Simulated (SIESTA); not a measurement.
## AlAg under changes of volume

One of the cells (16.418 Å³/atom); the others are scaled copies at fixed shape and fractional positions:

```xyz
2
Lattice="2.9264 0.0000 0.0000 -1.4632 2.5343 0.0000 0.0000 0.0000 4.4276" Properties=species:S:1:pos:R:3 pbc="T T T"
Ag    1.4632    0.8448    0.0000
Al    0.0000    0.0000    2.2138
```

The cell comes from a database or a generator and needn't be the stable form of this composition.

```yaml
Program: SIESTA 5.4.2
Functional: PBEsol
Potentials_or_basis: PseudoDojo 0.4 standard (PBEsol files)
Basis: DZP (energy shift 0.003 Ry; two zetas on semicore shells)
Grid_cutoff: 800 Ry
Energy_shift: 0.003 Ry
k_mesh: 10 × 10 × 6
Occupations: fermi-dirac, width 0.05 eV
Spin: no spin polarisation
```

```csv
volume (Å³/atom),energy over the lowest point (meV/atom),pressure (GPa)
15.433,?,?
15.762,3.87,3.1
16.090,0.00,0.7
16.418,0.95,-1.6
16.747,6.16,-3.5
17.075,15.26,-5.3
17.404,27.65,-6.8
```

What does the run at 15.433 Å³/atom give?

Energy over the lowest point 13.21 meV/atom; pressure 6.0 GPa.

Worked out: A Birch-Murnaghan fit of order 3 (a polynomial in V^(-2/3)) to the other rows has its minimum at 16.18 Å³/atom with B0 = V·E''(V) = 112 GPa and B' = 5.0 at fixed shape and positions, which overstates the stiffness. It gives 13.25 meV/atom at 15.433 Å³/atom, against the run's 13.21, and -dE/dV = 6.0 GPa, against 6.0.

Energies are extrapolated to zero smearing.

Caveats: short orbitals over semicore shells can move pressures by several GPa; the basis of atomic orbitals isn't converged, which shifts pressures, moduli and gaps.

Timing: 7 timed runs behind this (PBEsol single point; inputs of 2 atoms) needed 84 s to 1.7 min of wall time each (median 93 s), on one thread of Arm Neoverse V2. Launch command of the longest: `siesta AlAg.fdf > AlAg.out 2>&1`. The hosts were shared, so the times are rough.
